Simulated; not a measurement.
# An interface of W on Si, part 2 of 3

Aim: for Si, strain W to the base's plane, then build the interface, and read its line-up and energy.

DFT PBE, scalar-relativistic, plane waves, PAW.

## 5. The interface relaxed

input.yaml

```yaml
crystal:
  lattice:
    - [7.7358807789, 0.0, 0.0]
    - [-3.8679403894, 6.6994692751, 0.0]
    - [0.0, 0.0, 18.2356525802]
  atoms:
    - { symbol: Si, position: [0.1666666667, 0.3333333333, 0.0274188158] }
    - { symbol: Si, position: [0.6666666667, 0.3333333333, 0.0274188158] }
    - { symbol: Si, position: [0.1666666667, 0.8333333333, 0.0274188158] }
    - { symbol: Si, position: [0.6666666667, 0.8333333333, 0.0274188158] }
    - { symbol: Si, position: [0.0, 0.5, 0.070715321] }
    - { symbol: Si, position: [0.5, 0.5, 0.070715321] }
    - { symbol: Si, position: [0.0, 1.0, 0.070715321] }
    - { symbol: Si, position: [0.5, 1.0, 0.070715321] }
    - { symbol: Si, position: [0.0, 0.5, 0.2006048364] }
    - { symbol: Si, position: [0.5, 0.5, 0.2006048364] }
    - { symbol: Si, position: [0.0, 1.0, 0.2006048364] }
    - { symbol: Si, position: [0.5, 1.0, 0.2006048364] }
    - { symbol: Si, position: [-0.1666666667, 0.6666666667, 0.2439013416] }
    - { symbol: Si, position: [0.3333333333, 0.6666666667, 0.2439013416] }
    - { symbol: Si, position: [-0.1666666667, 1.1666666667, 0.2439013416] }
    - { symbol: Si, position: [0.3333333333, 1.1666666667, 0.2439013416] }
    - { symbol: Si, position: [-0.1666666667, 0.6666666667, 0.373790857] }
    - { symbol: Si, position: [0.3333333333, 0.6666666667, 0.373790857] }
    - { symbol: Si, position: [-0.1666666667, 1.1666666667, 0.373790857] }
    - { symbol: Si, position: [0.3333333333, 1.1666666667, 0.373790857] }
    - { symbol: Si, position: [-0.3333333333, 0.8333333333, 0.4170873622] }
    - { symbol: Si, position: [0.1666666667, 0.8333333333, 0.4170873622] }
    - { symbol: Si, position: [-0.3333333333, 1.3333333333, 0.4170873622] }
    - { symbol: Si, position: [0.1666666667, 1.3333333333, 0.4170873622] }
    - { symbol: W, position: [0.1666666667, 1.3333333333, 0.5700843546] }
    - { symbol: W, position: [-0.1666666667, 0.6666666667, 0.5700843546] }
    - { symbol: W, position: [0.5, 1.0, 0.5700843546] }
    - { symbol: W, position: [-0.1666666679, 1.3333333333, 0.6208072661] }
    - { symbol: W, position: [-0.5000000012, 0.6666666667, 0.6208072661] }
    - { symbol: W, position: [0.1666666654, 1.0, 0.6208072661] }
    - { symbol: W, position: [-0.5000000025, 1.3333333333, 0.6715301775] }
    - { symbol: W, position: [-0.8333333358, 0.6666666667, 0.6715301775] }
    - { symbol: W, position: [-0.1666666692, 1.0, 0.6715301775] }
    - { symbol: W, position: [-0.8333333371, 1.3333333333, 0.722253089] }
    - { symbol: W, position: [-1.1666666704, 0.6666666667, 0.722253089] }
    - { symbol: W, position: [-0.5000000037, 1.0, 0.722253089] }
    - { symbol: W, position: [-1.1666666717, 1.3333333333, 0.7729760005] }
    - { symbol: W, position: [-1.500000005, 0.6666666667, 0.7729760005] }
    - { symbol: W, position: [-0.8333333383, 1.0, 0.7729760005] }
    - { symbol: W, position: [-1.5000000062, 1.3333333333, 0.8236989119] }
    - { symbol: W, position: [-1.8333333396, 0.6666666667, 0.8236989119] }
    - { symbol: W, position: [-1.1666666729, 1.0, 0.8236989119] }
    - { symbol: W, position: [-1.8333333408, 1.3333333333, 0.8744218234] }
    - { symbol: W, position: [-2.1666666741, 0.6666666667, 0.8744218234] }
    - { symbol: W, position: [-1.5000000075, 1.0, 0.8744218234] }
basis:
  ecutwfc: 420
kpoints:
  mp_grid: { grid: [6, 6, 2] }
hamiltonian:
  xc: pbe
scf:
  occupations: { method: gaussian, width: 0.1 }
output:
  forces: true
  stress: true
  eigenvalues: true
  populations: true
  write_density: true
  write_potential: true
  elf: true
  volumetric_format: npy
relax:
  adjacent_minimum: "off"
  f_tol: 0.02
  max_steps: 70
  cell: { fix: [a, b, gamma, alpha, beta], stress_tol: 0.15 }
```

Started as:

```console
dft run input.yaml --threads 8 --pin off --max-ram 20480MiB --backend cpu --events-out ev --progress --plain --runs-dir out
```

Output:

```text
Warning: RAYON_NUM_THREADS=8 ignored (pool sized by the plan → 8); use --threads N
Engine: dft, aarch64-unknown-linux-gnu
Pseudopotentials: kind: paw
Pseudopotential: Si, paw, valence charge 4, recommended cutoff 420 eV (normal), Si.paw
Pseudopotential: W, paw, valence charge 14, recommended cutoff 420 eV (normal), W.paw
Functional definition: PBE
  parameter kappa = 0.804
  parameter beta = 0.06672455060314922
  exchange = pbe_x(kappa = kappa, mu = beta*pi^2/3)
  correlation = pbe_c(beta = beta)
Crystal: 45 atoms, lattice volume = 945.086 Å³
Basis set: ecut = 420 eV, 18355 PW (Γ), exchange–correlation on 108×108×250 points (8 copies of the dense FFT grid, shifted against one another)
Bands: 240, of which v1, the nominal top of the filled ones, is band 195 counted from 1 (194 counted from 0)
Symmetry: 6 space group operations
Space group: P-3 (ITA 147), of the structure as read, at distance tolerance 9.8e-5 Å
k-points: 16 of 72
Non-local potential: Si, projectors of the file, l = 0: 2, l = 1: 2, l = 2: 2
Non-local potential: W, projectors of the file, l = 0: 3, l = 1: 2, l = 2: 2, l = 3: 1
PAW form: soft (Blöchl's): semilocal exchange-correlation on the pseudo side does not see the compensation charge
PAW one-centre angular grid: Si, 110 points (default); XC on 64 Gauss nodes
PAW one-centre angular grid: W, 590 points (default); XC on 64 Gauss nodes
Initial density: superposition of atomic densities (neutral atoms: chi_scale 0, normalization atom), corrected by the library's trained network
Initial wavefunctions: pseudopotential atomic-orbital guess
Functional: x = pbe(κ = 0.804, μ = 0.2195149727645171), c = pbe(β = 0.06672455060314922)
SCF iter   1: F=—  HF=-233316.815229 eV  |F-HF|=—  |Δ(HF+E_count)|=         —  Δρ=7.23e-3  dr2=2.27e0  ethr=1.77e-3  ⟨swp⟩=8.5  Hψ=18006  notcnv=0
preconditioner: auto → Kerker (q_TF=auto, 2.354 Å⁻¹)  [metal: Δε(μ)=0.030 eV  Ē_g=5.324 eV  σ=0.100 eV  W_gap=0.17  n_scr=198 (ndim 8)  ℏωp=18.0 eV  f_vac=0.000  D(μ)=19.07/eV (n_scr^D=112)]
SCF iter   2: F=—  HF=-233316.693209 eV  |F-HF|=—  |Δ(HF+E_count)|=   1.22e-1  Δρ=3.57e-3  dr2=7.65e-1  ethr=5.83e-4  ⟨swp⟩=1.0  Hψ=4416  notcnv=0
SCF iter   3: F=—  HF=-233316.649805 eV  |F-HF|=—  |Δ(HF+E_count)|=   4.34e-2  Δρ=7.77e-4  dr2=9.24e-2  ethr=1.96e-4  ⟨swp⟩=2.0  Hψ=3593  notcnv=0
SCF iter   4: F=—  HF=-233316.645326 eV  |F-HF|=—  |Δ(HF+E_count)|=   4.48e-3  Δρ=2.82e-4  dr2=1.46e-2  ethr=2.37e-5  ⟨swp⟩=1.9  Hψ=3363  notcnv=0
SCF iter   5: F=—  HF=-233316.644897 eV  |F-HF|=—  |Δ(HF+E_count)|=   4.29e-4  Δρ=1.32e-4  dr2=1.57e-3  ethr=3.75e-6  ⟨swp⟩=2.0  Hψ=4100  notcnv=0
SCF iter   6: F=—  HF=-233316.644893 eV  |F-HF|=—  |Δ(HF+E_count)|=   3.64e-6  Δρ=4.37e-5  dr2=1.41e-4  ethr=4.02e-7  ⟨swp⟩=2.0  Hψ=4679  notcnv=0
SCF iter   7: F=—  HF=-233316.644902 eV  |F-HF|=—  |Δ(HF+E_count)|=   9.10e-6  Δρ=1.78e-5  dr2=3.34e-5  ethr=3.63e-8  ⟨swp⟩=2.0  Hψ=4662  notcnv=0
SCF iter   8: F=—  HF=-233316.643931 eV  |F-HF|=—  |Δ(HF+E_count)|=   9.71e-4  Δρ=7.44e-6  dr2=3.55e-6  ethr=8.56e-9  ⟨swp⟩=2.0  Hψ=5054  notcnv=0  defer=6
SCF iter   9: F=—  HF=-233316.643931 eV  |F-HF|=—  |Δ(HF+E_count)|=   2.53e-7  Δρ=2.95e-6  dr2=3.47e-7  ethr=9.11e-10  ⟨swp⟩=2.1  Hψ=4876  notcnv=0  defer=6
SCF iter  10: F=-233316.643931 eV  HF=-233316.643931 eV  |F-HF|=3.43e-9  |Δ(HF+E_count)|=   1.89e-8  Δρ=9.82e-7  dr2=2.49e-8  ethr=2.56e-11  ⟨swp⟩=19.0  Hψ=29381  notcnv=0
SCF 1 converged in 10 iterations: F = -233316.643931 eV  dr2 = 2.49e-8
relax step   1: F+E_penalty+E_count = -233316.64393067 eV  Δ(F+E_penalty+E_count) = +0.000e0 eV  max|allowed force component| = 9.776e-1 eV/Å  Δτ_max = 0.0000 Å  P = -7.045 GPa  Ω = 945.086 Å³  fix = [a, b, alpha, beta, gamma]  reactions: a -5.926, b -5.926 GPa  (10 SCF iters, dr2 threshold 1.00e-7 eV, accepted)
[... 15 lines left out ...]
[... 97 lines left out ...]
    - { symbol: Si, position: [-0.004115351541494117, 1.0124649680090791, 0.007781196521353425] }
    - { symbol: Si, position: [0.5, 1.0000000000000002, 0.07474909148000924] }
    - { symbol: Si, position: [0.00821167129806108, 0.4918218940626995, 0.1841064261932073] }
    - { symbol: Si, position: [0.4836102227646384, 0.4917883287019389, 0.1841064261932073] }
    - { symbol: Si, position: [0.008178105937300395, 1.0163897772353618, 0.1841064261932073] }
    - { symbol: Si, position: [0.5, 1.0000000000000002, 0.23322344569125347] }
    - { symbol: Si, position: [-0.16666666666666669, 0.6666666666666666, 0.21128273230874656] }
    - { symbol: Si, position: [0.3251552273960328, 0.650276889431305, 0.2603997518067927] }
    - { symbol: Si, position: [-0.15027688943130513, 1.174878337964728, 0.2603997518067927] }
    - { symbol: Si, position: [0.32512166203527226, 1.1748447726039675, 0.2603997518067927] }
    - { symbol: Si, position: [-0.16666666666666669, 0.6666666666666666, 0.36975708651999095] }
    - { symbol: Si, position: [0.33744868487482754, 0.6542016986575879, 0.4367249814786465] }
    - { symbol: Si, position: [-0.15420169865758782, 1.18324698621724, 0.4367249814786465] }
    - { symbol: Si, position: [0.31675301378276033, 1.1625513151251727, 0.4367249814786465] }
    - { symbol: Si, position: [-0.3117939837370894, 0.8382140021943137, 0.45000693989587165] }
    - { symbol: Si, position: [0.1500079859314032, 0.81179398373709, 0.45000693989587165] }
    - { symbol: Si, position: [-0.33821400219431363, 1.349992014068597, 0.45000693989587165] }
    - { symbol: Si, position: [0.16666666666666669, 1.3333333333333335, 0.35607813805301486] }
    - { symbol: W, position: [0.16666666666666669, 1.3333333333333335, 0.5293504110559719] }
    - { symbol: W, position: [-0.16666666666666669, 0.6666666666666666, 0.5440750012442751] }
    - { symbol: W, position: [0.5, 1.0000000000000002, 0.5363662316367686] }
    - { symbol: W, position: [-0.1634566378165455, 1.3345942128081871, 0.601481772055575] }
    - { symbol: W, position: [-0.5019491493752672, 0.6634566378165455, 0.601481772055575] }
    - { symbol: W, position: [0.16540578719181248, 1.0019491493752675, 0.601481772055575] }
    - { symbol: W, position: [-0.5016523527972494, 1.3327578979132435, 0.6575637650285112] }
    - { symbol: W, position: [-0.8327578979132435, 0.6655897492895071, 0.6575637650285112] }
    - { symbol: W, position: [-0.16558974928950687, 1.0016523527972492, 0.6575637650285112] }
    - { symbol: W, position: [-0.8333333333333336, 1.3333333333333333, 0.7222530890000001] }
    - { symbol: W, position: [-1.1666666666666667, 0.6666666666666667, 0.7245558250527461] }
    - { symbol: W, position: [-0.5000000000000002, 1.0000000000000002, 0.719950352947254] }
    - { symbol: W, position: [-1.1650143138694178, 1.333908768753423, 0.786942412971489] }
    - { symbol: W, position: [-1.5010769173771594, 0.6650143138694177, 0.786942412971489] }
    - { symbol: W, position: [-0.8339087687534231, 1.0010769173771599, 0.786942412971489] }
    - { symbol: W, position: [-1.5032100288501207, 1.3320724538584794, 0.8430244059444253] }
    - { symbol: W, position: [-1.8320724538584803, 0.6647175172913995, 0.8430244059444253] }
    - { symbol: W, position: [-1.1647175172914, 1.0032100288501216, 0.8430244059444253] }
    - { symbol: W, position: [-1.8333333333333335, 1.3333333333333333, 0.9151557669440279] }
    - { symbol: W, position: [-2.1666666666666665, 0.6666666666666666, 0.9081399463632315] }
    - { symbol: W, position: [-1.5000000000000004, 1.0000000000000002, 0.9004311767557248] }
--- Löwdin populations: 45 sites ---
  site symbol       q [e]
     0     Si      3.7991
     1     Si      4.0751
     2     Si      4.0751
     3     Si      4.0751
     4     Si      4.0404
     5     Si      4.0404
     6     Si      4.0404
     7     Si      3.8833
     8     Si      3.9686
     9     Si      3.9686
    10     Si      3.9686
    11     Si      3.9472
    12     Si      3.9472
    13     Si      3.9686
    14     Si      3.9686
    15     Si      3.9686
    16     Si      3.8833
    17     Si      4.0404
    18     Si      4.0404
    19     Si      4.0404
    20     Si      4.0751
    21     Si      4.0751
    22     Si      4.0751
    23     Si      3.7991
    24      W     13.8947
    25      W     13.9250
    26      W     13.8738
    27      W     13.8030
    28      W     13.8030
    29      W     13.8030
    30      W     13.7644
    31      W     13.7644
    32      W     13.7644
    33      W     13.7768
    34      W     13.7846
    35      W     13.7846
    36      W     13.7644
    37      W     13.7644
    38      W     13.7644
    39      W     13.8030
    40      W     13.8030
    41      W     13.8030
    42      W     13.8947
    43      W     13.8738
    44      W     13.9250
  spilling = 0.010509 (of n_electrons = 390.000000)
```

It took 28 min on 8 threads of Arm Neoverse N1, shared host; peak memory 9.4 GiB.

The steps of the relaxation:

```csv
step,E - E(step 1) (eV/cell),largest force component (eV/Å),pressure (GPa),volume (Å³)
1,0.0000,0.9776,-7.05,945.09
2,-3.3641,1.4099,-2.53,899.06
3,-6.6752,1.4971,-1.19,862.76
4,-9.2389,1.0857,-0.76,842.20
5,-10.4858,0.7807,-0.46,828.52
6,-10.6782,0.5529,0.55,815.24
7,-11.0632,0.4140,1.54,800.74
8,-11.5989,0.9102,2.07,789.99
9,-12.5812,1.0902,3.27,775.06
10,-13.4710,0.6486,4.55,761.96
11,-13.6659,0.7071,2.89,761.51
12,-13.7991,0.2198,4.11,756.64
13,-13.8419,0.0902,3.49,760.55
14,-13.8452,0.0174,3.63,760.74
15,-13.8275,0.0176,3.61,760.74
```

Step 1 is the start. Step 15 repeats the geometry before it on a plane-wave basis chosen anew for that cell, so its energy need not be comparable with the rows above.

|  | before | after | change |
| --- | --- | --- | --- |
| a (Å) | 7.736 | 7.736 | 0.0 % |
| b (Å) | 7.736 | 7.736 | 0.0 % |
| c (Å) | 18.236 | 14.679 | -19.5 % |
| volume (Å³/atom) | 21.00 | 16.91 | -19.5 % |
| shortest distance (Å) | 2.369 | 2.323 | -1.9 % |
| space group (0.01 Å) | P-3 | P-3 | same |

Forces and stress were held to the start's 6 operations: a distortion of lower symmetry was not tested.

Plane-averaged electrostatic potential energy of an electron across the stack, counted from the Fermi level:

z (Å), V (eV) and a bar:
```
     0.00     -12.58 ###
     0.29     -11.02 #######
     0.59      -7.50 ###############
     0.88      -4.75 #####################
     1.17      -3.43 ########################
     1.47      -2.19 ###########################
     1.76      -1.15 ##############################
     2.06      -1.81 ############################
     2.35      -4.58 ######################
     2.64      -7.47 ###############
     2.94      -9.20 ###########
     3.23      -9.74 ##########
     3.52      -9.39 ##########
     3.82      -7.99 ##############
     4.11      -5.28 ####################
     4.40      -2.33 ###########################
     4.70      -1.07 ##############################
     4.99      -1.91 ############################
     5.28      -3.16 #########################
     5.58      -4.38 ######################
     5.87      -6.73 #################
     6.17     -10.31 ########
     6.46     -12.50 ###
     6.75     -11.61 #####
     7.05      -8.90 ############
     7.34      -7.61 ###############
     7.63      -8.54 ############
     7.93     -10.03 #########
     8.22     -11.66 #####
     8.51     -12.37 ###
     8.81     -12.68 ###
     9.10     -13.65 
     9.39     -13.65 
     9.69     -12.69 ###
     9.98     -12.62 ###
    10.28     -12.34 ###
    10.57     -11.67 #####
    10.86     -12.17 ####
    11.16     -12.63 ###
    11.45     -12.58 ###
    11.74     -13.46 #
    12.04     -13.79 
    12.33     -12.88 ##
    12.62     -12.40 ###
    12.92     -11.92 ####
    13.21     -10.41 ########
    13.50      -8.86 ############
    13.80      -7.68 ##############
    14.09      -8.38 #############
    14.39     -11.05 ######
```

Density in a lattice plane of the grid's cell (edges 7.74 and 14.68 Å, at 0.000 of the third edge), which holds Si and W.

Values in e/Å³, 12 rows by 6 columns:
```
0.26 0.12 0.29 4.97 0.39 0.52
0.42 2.89 0.29 0.86 0.37 4.42
0.29 4.13 0.39 4.89 0.30 0.46
0.37 0.96 0.27 2.04 0.40 4.38
0.33 5.12 0.41 2.86 0.26 0.42
0.09 0.27 0.33 4.48 0.30 0.17
0.04 0.28 0.24 0.08 0.24 0.30
0.03 0.09 0.08 0.08 0.08 0.08
0.26 0.23 0.29 0.12 0.30 0.23
0.13 0.16 0.11 0.53 0.11 0.16
0.37 0.10 0.19 0.08 0.17 0.12
0.07 0.36 0.31 0.43 0.25 0.33
```
Columns run along the first of these edges and rows up along the second, over one cell in 6 and 12 even steps from the bottom left corner. Atoms in the plane (fractional): Si at (1.00, 0.01), Si at (0.50, 0.07), Si at (0.01, 0.18), Si at (0.50, 0.23), W at (0.50, 0.54), W at (0.17, 0.60), W at (0.83, 0.66), W at (0.50, 0.72), W at (0.17, 0.79), W at (0.84, 0.84), W at (0.50, 0.90).

ELF in the same plane.

Ten even steps from '0' (0.02) to '9' (0.93):
```
543553625536
321327064251
323132623706
371633333274
337535643444
344436363472
336232323607
370632424153
326346262212
123534753531
026862227982
017851015871
002310000210
013356665431
477587478577
368355355387
454028982035
861156564126
576576266467
378676555474
```
Columns run along the first of these edges and rows up along the second, over one cell in 12 and 20 even steps from the bottom left corner. Atoms in the plane (fractional): Si at (1.00, 0.01), Si at (0.50, 0.07), Si at (0.01, 0.18), Si at (0.50, 0.23), W at (0.50, 0.54), W at (0.17, 0.60), W at (0.83, 0.66), W at (0.50, 0.72), W at (0.17, 0.79), W at (0.84, 0.84), W at (0.50, 0.90).

Both are smooth fields of the valence electrons: close to the nuclei they are not physical.

The highest ELF values outside the cores: 0.94 on the Si–Si line, 1.2 Å from Si; 0.81 on the Si–W line, 0.9 Å from Si; 0.80 beside Si, off the lines to its neighbours, 0.9 Å from Si.

## 6. A further run, with the input changed

input.yaml

```yaml
crystal:
  lattice:
    - [7.7358807789, 0.0, 0.0]
    - [-3.8679403894, 6.6994692752, 0.0]
    - [0.0, 0.0, 14.6786177447]
  atoms:
    - { symbol: Si, position: [0.1666666667, 0.3333333333, 0.0884280399] }
    - { symbol: Si, position: [0.6715473355, 0.3166746526, -0.0055007619] }
    - { symbol: Si, position: [0.1833253474, 0.8548726829, -0.0055007619] }
    - { symbol: Si, position: [0.6451273171, 0.8284526645, -0.0055007619] }
    - { symbol: Si, position: [0.0165803196, 0.5041153515, 0.0077811965] }
    - { symbol: Si, position: [0.487535032, 0.4834196804, 0.0077811965] }
    - { symbol: Si, position: [-0.0041153515, 1.012464968, 0.0077811965] }
    - { symbol: Si, position: [0.5, 1.0, 0.0747490915] }
    - { symbol: Si, position: [0.0082116713, 0.4918218941, 0.1841064262] }
    - { symbol: Si, position: [0.4836102228, 0.4917883287, 0.1841064262] }
    - { symbol: Si, position: [0.0081781059, 1.0163897772, 0.1841064262] }
    - { symbol: Si, position: [0.5, 1.0, 0.2332234457] }
    - { symbol: Si, position: [-0.1666666667, 0.6666666667, 0.2112827323] }
    - { symbol: Si, position: [0.3251552274, 0.6502768894, 0.2603997518] }
    - { symbol: Si, position: [-0.1502768894, 1.174878338, 0.2603997518] }
    - { symbol: Si, position: [0.325121662, 1.1748447726, 0.2603997518] }
    - { symbol: Si, position: [-0.1666666667, 0.6666666667, 0.3697570865] }
    - { symbol: Si, position: [0.3374486849, 0.6542016987, 0.4367249815] }
    - { symbol: Si, position: [-0.1542016987, 1.1832469862, 0.4367249815] }
    - { symbol: Si, position: [0.3167530138, 1.1625513151, 0.4367249815] }
    - { symbol: Si, position: [-0.3117939837, 0.8382140022, 0.4500069399] }
    - { symbol: Si, position: [0.1500079859, 0.8117939837, 0.4500069399] }
    - { symbol: Si, position: [-0.3382140022, 1.3499920141, 0.4500069399] }
    - { symbol: Si, position: [0.1666666667, 1.3333333333, 0.3560781381] }
    - { symbol: W, position: [0.1666666667, 1.3333333333, 0.5293504111] }
    - { symbol: W, position: [-0.1666666667, 0.6666666667, 0.5440750012] }
    - { symbol: W, position: [0.5, 1.0, 0.5363662316] }
    - { symbol: W, position: [-0.1634566378, 1.3345942128, 0.6014817721] }
    - { symbol: W, position: [-0.5019491494, 0.6634566378, 0.6014817721] }
    - { symbol: W, position: [0.1654057872, 1.0019491494, 0.6014817721] }
    - { symbol: W, position: [-0.5016523528, 1.3327578979, 0.657563765] }
    - { symbol: W, position: [-0.8327578979, 0.6655897493, 0.657563765] }
    - { symbol: W, position: [-0.1655897493, 1.0016523528, 0.657563765] }
    - { symbol: W, position: [-0.8333333333, 1.3333333333, 0.722253089] }
    - { symbol: W, position: [-1.1666666667, 0.6666666667, 0.7245558251] }
    - { symbol: W, position: [-0.5, 1.0, 0.7199503529] }
    - { symbol: W, position: [-1.1650143139, 1.3339087688, 0.786942413] }
    - { symbol: W, position: [-1.5010769174, 0.6650143139, 0.786942413] }
    - { symbol: W, position: [-0.8339087688, 1.0010769174, 0.786942413] }
    - { symbol: W, position: [-1.5032100289, 1.3320724539, 0.8430244059] }
    - { symbol: W, position: [-1.8320724539, 0.6647175173, 0.8430244059] }
    - { symbol: W, position: [-1.1647175173, 1.0032100289, 0.8430244059] }
    - { symbol: W, position: [-1.8333333333, 1.3333333333, 0.9151557669] }
    - { symbol: W, position: [-2.1666666667, 0.6666666667, 0.9081399464] }
    - { symbol: W, position: [-1.5, 1.0, 0.9004311768] }
basis:
  ecutwfc: 420
kpoints:
  mp_grid: { grid: [6, 6, 2] }
hamiltonian:
  xc: pbe
scf:
  occupations: { method: gaussian, width: 0.1 }
  max_iter: 75
output:
  forces: true
  eigenvalues: true
  stress: true
magnetization:
  spin_polarized: true
  initial_magnetization: 7
```

Started as:

```console
dft run input.yaml --threads 8 --pin off --max-ram 20480MiB --backend cpu --events-out ev --progress --plain --runs-dir out
```

Output, shortened:

```text
Warning: RAYON_NUM_THREADS=8 ignored (pool sized by the plan → 8); use --threads N
[...]
Pseudopotentials: kind: paw
Pseudopotential: Si, paw, valence charge 4, recommended cutoff 420 eV (normal), Si.paw
Pseudopotential: W, paw, valence charge 14, recommended cutoff 420 eV (normal), W.paw
Functional definition: PBE
[...]
Crystal: 45 atoms, lattice volume = 760.738 Å³
Basis set: ecut = 420 eV, 14827 PW (Γ), exchange–correlation on 108×108×200 points (8 copies of the dense FFT grid, shifted against one another)
[...]
WARN: the starting moments were not kept: the SCF closed with an absolute magnetisation of 9.6e-6 μB, where they sum to 7 μB in size (45 sites). That is at most 0.1 of that sum. Measured as dr2_m measures the in/out step, that magnetisation stands 9.6e-13 eV from none, at or under the [...]
  atom   2  Si    -0.00397804    -0.00152203    -0.00440106
  atom   3  Si     0.00330714    -0.00268407    -0.00440106
  atom   4  Si     0.00067090     0.00420610    -0.00440106
  atom   5  Si     0.00242243     0.00222692     0.01251885
  atom   6  Si     0.00071735    -0.00321134     0.01251885
  atom   7  Si    -0.00313978     0.00098443     0.01251885
  atom   8  Si    -0.00000000     0.00000000     0.01761622
[...]
--- Stress (GPa, compression-positive) ---
        5.382616       0.000000      -0.000000
       -0.000000       5.382616       0.000000
       -0.000000       0.000000       0.062192
  P = ⅓ Tr σ = 3.6091 GPa (36.091 kbar)
--- Band table (eV; the first three rows and the last of 32) ---
[...]
```

Run time: 3.9 min. Hardware: 8 threads of Arm Neoverse N1, shared host; peak memory 9.2 GiB.

(Continued in part 3 of 3.)
